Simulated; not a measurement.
# Ionisation of Cs: one atom, several choices of exchange strength α

Aim: the ionisation energy of Cs ([Xe] 6s1) to Cs⁺ ([Xe]) for each choice of exchange strength α, and which comes nearest the tabulated value.

Method: scalar-relativistic Kohn-Sham, spin-polarised, spherical densities, finite nucleus; open shells are filled with parallel spins first. Code: a radial shooting solver on a logarithmic mesh, Libxc functionals.

## 1. The atom as given

```
element       : caesium (Z = 55)
charge        : 0
electrons     : 55
configuration : [Xe] 6s1
ion           : Cs⁺, [Xe]
choices       : α = 0.628; α = 0.667; α = 0.758; α = 0.9; α = 0.911
```

Outer shells as boxes (Hund's rule):

Cs
```
[Xe] core
6s [↑ ]
```

Cs⁺
```
[Kr] core
4d [↑↓][↑↓][↑↓][↑↓][↑↓]
5s [↑↓]
5p [↑↓][↑↓][↑↓]
```

## 2. α = 0.628: Cs

Input:

```text
Z 55
configuration [Xe] 6s1
relativity scalar-relativistic
functional xalpha 0.628
spin polarised
nucleus finite rms 4.8041 fm
c 137.035999084
```

## 3. α = 0.628: Cs⁺

Changes since step 2:

```diff
@@ -1,3 +1,3 @@
 Z 55
-configuration [Xe] 6s1
+configuration [Xe]
 relativity scalar-relativistic
```

## 4. α = 0.667: Cs

Input:

```text
Z 55
configuration [Xe] 6s1
relativity scalar-relativistic
functional xalpha 0.667
spin polarised
nucleus finite rms 4.8041 fm
c 137.035999084
```

## 5. α = 0.667: Cs⁺

Changes since step 4:

```diff
@@ -1,3 +1,3 @@
 Z 55
-configuration [Xe] 6s1
+configuration [Xe]
 relativity scalar-relativistic
```

## 6. α = 0.758: Cs

Input:

```text
Z 55
configuration [Xe] 6s1
relativity scalar-relativistic
functional xalpha 0.758
spin polarised
nucleus finite rms 4.8041 fm
c 137.035999084
```

## 7. α = 0.758: Cs⁺

Changes since step 6:

```diff
@@ -1,3 +1,3 @@
 Z 55
-configuration [Xe] 6s1
+configuration [Xe]
 relativity scalar-relativistic
```

## 8. α = 0.9: Cs

Input:

```text
Z 55
configuration [Xe] 6s1
relativity scalar-relativistic
functional xalpha 0.9
spin polarised
nucleus finite rms 4.8041 fm
c 137.035999084
```

## 9. α = 0.9: Cs⁺

Changes since step 8:

```diff
@@ -1,3 +1,3 @@
 Z 55
-configuration [Xe] 6s1
+configuration [Xe]
 relativity scalar-relativistic
```

## 10. α = 0.911: Cs

Input:

```text
Z 55
configuration [Xe] 6s1
relativity scalar-relativistic
functional xalpha 0.911
spin polarised
nucleus finite rms 4.8041 fm
c 137.035999084
```

## 11. α = 0.911: Cs⁺

Changes since step 10:

```diff
@@ -1,3 +1,3 @@
 Z 55
-configuration [Xe] 6s1
+configuration [Xe]
 relativity scalar-relativistic
```

Before running it: what results should come out? Wanted: for each run, exchange strength α; E(Cs); Δ-SCF; −ε(HOMO); <r> HOMO; error.

The runs gave:

```csv
exchange strength α,E(Cs) (hartree),Δ-SCF (eV),−ε(HOMO) (eV),<r> HOMO (bohr),error (eV)
α = 0.628,-7764.7691,3.472,1.826,5.860,-0.42
α = 0.667,-7775.3516,3.613,1.964,5.751,-0.28
α = 0.758,-7800.0970,3.951,2.301,5.519,+0.06
α = 0.9,-7838.8589,4.507,2.869,5.202,+0.61
α = 0.911,-7841.8691,4.552,2.915,5.179,+0.66
```

**Reading.** The NIST Atomic Spectra Database lists 3.894 eV (measured). The smallest miss is that of α = 0.758 (+0.06 eV), the largest that of α = 0.911 (+0.66 eV). The ionisation energies span 1.08 eV, the total energies of Cs 2098 eV: most of the change in the total cancels in the difference. α = 2/3 is LDA exchange; there is no correlation term. The tabulated value is met near α = 0.74.

**Sources of the measured values.**

From NIST Atomic Spectra Database: ionisation energy of Cs 3.89391 eV.

Timing: 10 timed runs behind this took 0.24 to 0.27 s of wall time each (median 0.25 s), on one thread (processor not recorded).
